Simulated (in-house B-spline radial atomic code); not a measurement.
# Bh⁹⁵⁺: excited configurations

Wanted: excitation energies of Bh⁹⁵⁺ as differences of total energies (ΔSCF).

Method: Dirac-Hartree-Fock, average of configuration, Fermi nucleus, basis-set limit. Code: in-house B-spline radial atomic code version 1.

**1. The atom as given**

```
element       : bohrium (Z = 107)
charge        : +95
electrons     : 12
configuration : [Ne] 3s2
Hamiltonian   : Dirac-Coulomb
nucleus       : Fermi, rms radius 5.973 fm
```

The outer shells:

[Ne] 3s2
```
[Ne] core
3s [↑↓]
```

Settings, as recorded:

```ini
Z = 107
electrons = 12.0
configuration = [Ne] 3s2
hamiltonian = dirac
method = hf
spin_polarised = False
nucleus = fermi
rms_radius = 5.973322202599964
mass_number = 270
atomic_mass = 270.133366
speed_of_light = 137.035999084
```

This reference run was done before. Its total energy is -27526.160955 hartree, and its levels are (the highest eight at most):

```csv
orbital,occupation,energy (eV),<r> (bohr)
1s1/2,2,-181036.2,0.01069
2s1/2,2,-44243.9,0.04342
2p1/2,2,-43343.9,0.03419
2p3/2,4,-34727.5,0.04623
3s1/2,2,-17801.2,0.1085
```

**2. [He] 2s2 2p5 3s2 3p1**

The settings differ from step 1 so:

```diff
@@ -2,3 +2,3 @@
 electrons = 12.0
-configuration = [Ne] 3s2
+configuration = [He] 2s2 2p5 3s2 3p1
 hamiltonian = dirac
```

Results of the run (chosen fields of its result record, rounded):

```text
{
  "status": "converged",
  "iterations": 7,
  "energy [hartree]": {"total": -26733.2471513, "kinetic": 39966.6663084, "nuclear": -67962.1793028, "coulomb": 1480.93124026, "exact_exchange": -218.665397205},
  "breit [hartree]": {"gaunt": 49.58645, "retardation": -3.96568, "frequency_dependence": -1.372458},
  "qed [hartree]": {"self_energy": 65.61678, "uehling": -21.75809, "wichmann_kroll": 1.330189},
  "recoil [hartree]": 0.03806642,
  "total_with_corrections [hartree]": -26643.7718968,
  "orbitals [hartree, bohr; first row names the columns]": [
    ["name", "occ", "eps", "<r>"],
    ["1s1/2", 2.0, -6669.5988, 0.010681],
    ["2s1/2", 2.0, -1634.3962, 0.04331],
    ["2p1/2", 1.6667, -1604.178, 0.034066],
    ["2p3/2", 3.3333, -1285.7044, 0.046039],
    ["3s1/2", 2.0, -657.51601, 0.10815],
    ["3p1/2", 0.33333, -647.6362, 0.09962],
    ["3p3/2", 0.66667, -559.15391, 0.11759]
  ],
  "sum_r [bohr^k]": {"-1": 635.7082, "1": 0.646116, "2": 0.05770937},
  "energy_minus_base [hartree]": 792.913804,
  "energy_minus_base_with_corrections [hartree]": 789.545813
}
```

It took 0.27 s on 1 thread, shared host.

energy_minus_base is the energy less that of the reference run.

Radial density 4πr²n(r) and radial functions P(r) = rR(r):

```csv
r (bohr),4πr²n,2p3/2,3p3/2
0.000816,43.23,0.0257,0.0158
0.00113,61.44,0.0460,0.0283
0.00157,84.96,0.0824,0.0507
0.00218,112.8,0.1460,0.0897
0.00303,142.1,0.2561,0.1569
0.00420,166.4,0.4394,0.2682
0.00582,177.4,0.7361,0.4465
0.00808,169.0,1.1972,0.7187
0.0112,145.8,1.8573,1.0948
0.0156,128.7,2.7225,1.5503
0.0216,139.3,3.6381,1.9349
0.0300,161.3,4.3280,1.9709
0.0416,143.4,4.3677,1.2725
0.0577,83.48,3.5175,-0.3246
0.0800,46.83,2.0760,-2.2526
0.111,35.99,0.7954,-3.2112
0.154,14.47,0.1679,-2.4424
0.214,1.650,0.0154,-0.9652
0.297,0.03645,0.0005,-0.1683
0.412,9.297e-05,0.0000,-0.0098
```

Clear maxima of the radial density (full grid of the record): 0.0058, 0.030 bohr.

**3. Run with [He] 2s1 2p6 3s2 6f1**

The settings differ from step 2 so:

```diff
@@ -2,3 +2,3 @@
 electrons = 12.0
-configuration = [He] 2s2 2p5 3s2 3p1
+configuration = [He] 2s1 2p6 3s2 6f1
 hamiltonian = dirac
```

Results of the run:

```text
{
  "status": "converged",
  "iterations": 7,
  "energy [hartree]": {"total": -26030.5188764, "kinetic": 38412.8252283, "nuclear": -65630.744574, "coulomb": 1395.23440968, "exact_exchange": -207.83394031},
  "breit [hartree]": {"gaunt": 49.06458, "retardation": -3.934515, "frequency_dependence": -1.63152},
  "qed [hartree]": {"self_energy": 61.43131, "uehling": -20.2742, "wichmann_kroll": 1.247645},
  "recoil [hartree]": 0.0348687,
  "total_with_corrections [hartree]": -25944.5807171,
  "orbitals [hartree, bohr; first row names the columns]": [
    ["name", "occ", "eps", "<r>"],
    ["1s1/2", 2.0, -6678.7109, 0.010685],
    ["2s1/2", 1.0, -1643.9409, 0.043369],
    ["2p1/2", 2.0, -1611.1806, 0.034035],
    ["2p3/2", 4.0, -1291.4096, 0.046027],
    ["3s1/2", 2.0, -661.83088, 0.10787],
    ["6f5/2", 0.42857, -130.63664, 0.48691],
    ["6f7/2", 0.57143, -129.68775, 0.49121]
  ],
  "sum_r [bohr^k]": {"-1": 613.8776, "1": 1.022026, "2": 0.3149068},
  "energy_minus_base [hartree]": 1495.64208,
  "energy_minus_base_with_corrections [hartree]": 1488.73699
}
```

It took 0.37 s on 1 thread, shared host.

**4. Configuration [He] 2s2 2p5 3s2 5g1**

The settings differ from step 3 so:

```diff
@@ -2,3 +2,3 @@
 electrons = 12.0
-configuration = [He] 2s1 2p6 3s2 6f1
+configuration = [He] 2s2 2p5 3s2 5g1
 hamiltonian = dirac
```

Results of the run:

```text
{
  "status": "converged",
  "iterations": 7,
  "energy [hartree]": {"total": -26330.3380361, "kinetic": 39420.4702059, "nuclear": -66942.5010592, "coulomb": 1406.61250619, "exact_exchange": -214.91968898},
  "breit [hartree]": {"gaunt": 48.38095, "retardation": -3.770857, "frequency_dependence": -1.304111},
  "qed [hartree]": {"self_energy": 65.39737, "uehling": -21.72655, "wichmann_kroll": 1.327528},
  "recoil [hartree]": 0.03828843,
  "total_with_corrections [hartree]": -26241.995417,
  "orbitals [hartree, bohr; first row names the columns]": [
    ["name", "occ", "eps", "<r>"],
    ["1s1/2", 2.0, -6678.3933, 0.01068],
    ["2s1/2", 2.0, -1641.0048, 0.043277],
    ["2p1/2", 1.6667, -1611.1491, 0.034042],
    ["2p3/2", 3.3333, -1292.0695, 0.045996],
    ["3s1/2", 2.0, -660.98941, 0.10788],
    ["5g7/2", 0.44444, -186.2404, 0.28121],
    ["5g9/2", 0.55556, -185.30951, 0.28362]
  ],
  "sum_r [bohr^k]": {"-1": 626.178, "1": 0.8162766, "2": 0.1301347},
  "energy_minus_base [hartree]": 1195.82292,
  "energy_minus_base_with_corrections [hartree]": 1191.32229
}
```

It took 0.38 s on 1 thread, shared host.

**5. Run with [He] 2s1 2p6 3s2 5g1**

The settings differ from step 4 so:

```diff
@@ -2,3 +2,3 @@
 electrons = 12.0
-configuration = [He] 2s2 2p5 3s2 5g1
+configuration = [He] 2s1 2p6 3s2 5g1
 hamiltonian = dirac
```

Results of the run:

```text
{
  "status": "converged",
  "iterations": 7,
  "energy [hartree]": {"total": -26086.1480838, "kinetic": 38467.7541042, "nuclear": -65754.2455503, "coulomb": 1408.13619687, "exact_exchange": -207.792834574},
  "breit [hartree]": {"gaunt": 49.05767, "retardation": -3.932851, "frequency_dependence": -1.632097},
  "qed [hartree]": {"self_energy": 61.43171, "uehling": -20.27444, "wichmann_kroll": 1.247658},
  "recoil [hartree]": 0.03498118,
  "total_with_corrections [hartree]": -26000.2154455,
  "orbitals [hartree, bohr; first row names the columns]": [
    ["name", "occ", "eps", "<r>"],
    ["1s1/2", 2.0, -6677.5589, 0.010685],
    ["2s1/2", 1.0, -1642.7816, 0.043368],
    ["2p1/2", 2.0, -1610.0249, 0.034035],
    ["2p3/2", 4.0, -1290.2469, 0.046026],
    ["3s1/2", 2.0, -660.57204, 0.10786],
    ["5g7/2", 0.44444, -186.24072, 0.28121],
    ["5g9/2", 0.55556, -185.30988, 0.28362]
  ],
  "sum_r [bohr^k]": {"-1": 615.0318, "1": 0.8151822, "2": 0.1300963},
  "energy_minus_base [hartree]": 1440.01287,
  "energy_minus_base_with_corrections [hartree]": 1433.10226
}
```

Wall time 0.37 s (1 thread, shared host).

**6. Run with [He] 2s1 2p6 3s2 7d1**

The settings differ from step 5 so:

```diff
@@ -2,3 +2,3 @@
 electrons = 12.0
-configuration = [He] 2s1 2p6 3s2 5g1
+configuration = [He] 2s1 2p6 3s2 7d1
 hamiltonian = dirac
```

Results of the run:

```text
{
  "status": "converged",
  "iterations": 7,
  "energy [hartree]": {"total": -25997.2748387, "kinetic": 38380.4429379, "nuclear": -65557.1408837, "coulomb": 1387.30737194, "exact_exchange": -207.884264855},
  "breit [hartree]": {"gaunt": 49.09089, "retardation": -3.941061, "frequency_dependence": -1.632317},
  "qed [hartree]": {"self_energy": 61.43398, "uehling": -20.2742, "wichmann_kroll": 1.247645},
  "recoil [hartree]": 0.03476463,
  "total_with_corrections [hartree]": -25911.3151368,
  "orbitals [hartree, bohr; first row names the columns]": [
    ["name", "occ", "eps", "<r>"],
    ["1s1/2", 2.0, -6679.3996, 0.010685],
    ["2s1/2", 1.0, -1644.6743, 0.043369],
    ["2p1/2", 2.0, -1611.9007, 0.034036],
    ["2p3/2", 4.0, -1292.147, 0.046028],
    ["3s1/2", 2.0, -662.56924, 0.10786],
    ["7d3/2", 0.4, -97.669089, 0.70411],
    ["7d5/2", 0.6, -96.304544, 0.71473]
  ],
  "sum_r [bohr^k]": {"-1": 613.1897, "1": 1.243134, "2": 0.611505},
  "energy_minus_base [hartree]": 1528.88612,
  "energy_minus_base_with_corrections [hartree]": 1522.00257
}
```

It took 0.38 s on 1 thread, shared host.

**7. The excitation energies**

| net move | configuration | energy above the reference (eV) | with Breit, QED, recoil (eV) | largest <r> (bohr) |
| --- | --- | --- | --- | --- |
| 2p → 3p | [He] 2s2 2p5 3s2 3p1 | 21576.3 | 21484.6 | 0.118 |
| 2p → 5g | [He] 2s2 2p5 3s2 5g1 | 32540.0 | 32417.5 | 0.284 |
| 2s → 5g | [He] 2s1 2p6 3s2 5g1 | 39184.7 | 38996.7 | 0.284 |
| 2s → 6f | [He] 2s1 2p6 3s2 6f1 | 40698.5 | 40510.6 | 0.491 |
| 2s → 7d | [He] 2s1 2p6 3s2 7d1 | 41603.1 | 41415.8 | 0.715 |

Quantum defects of the promoted electron, δ = n − ζ/√(−2ε) with ζ = 96 and ε its orbital energy in hartree:

| promotion | δ |
| --- | --- |
| 2p → 5g | 0.019 |
| 2s → 5g | 0.019 |
| 2s → 6f | 0.048 |
| 2s → 7d | 0.102 |

At the bottom stands 2p → 3p (21576.3 eV), at the top 2s → 7d (41603.1 eV). 5 of them lie more than 2 % above the ionisation threshold that Koopmans' theorem gives (17801.2 eV), where such states can decay by emitting an electron. Of those tabulated, the defect is largest for 7d (0.10) and least for 5g (0.02); at this charge much of the defect is relativistic. Two partly filled shells share a symmetry and can mix in the average, which may lower the energy, for: 2p → 3p. These are averages over configurations, without correlation, not spectroscopic levels.
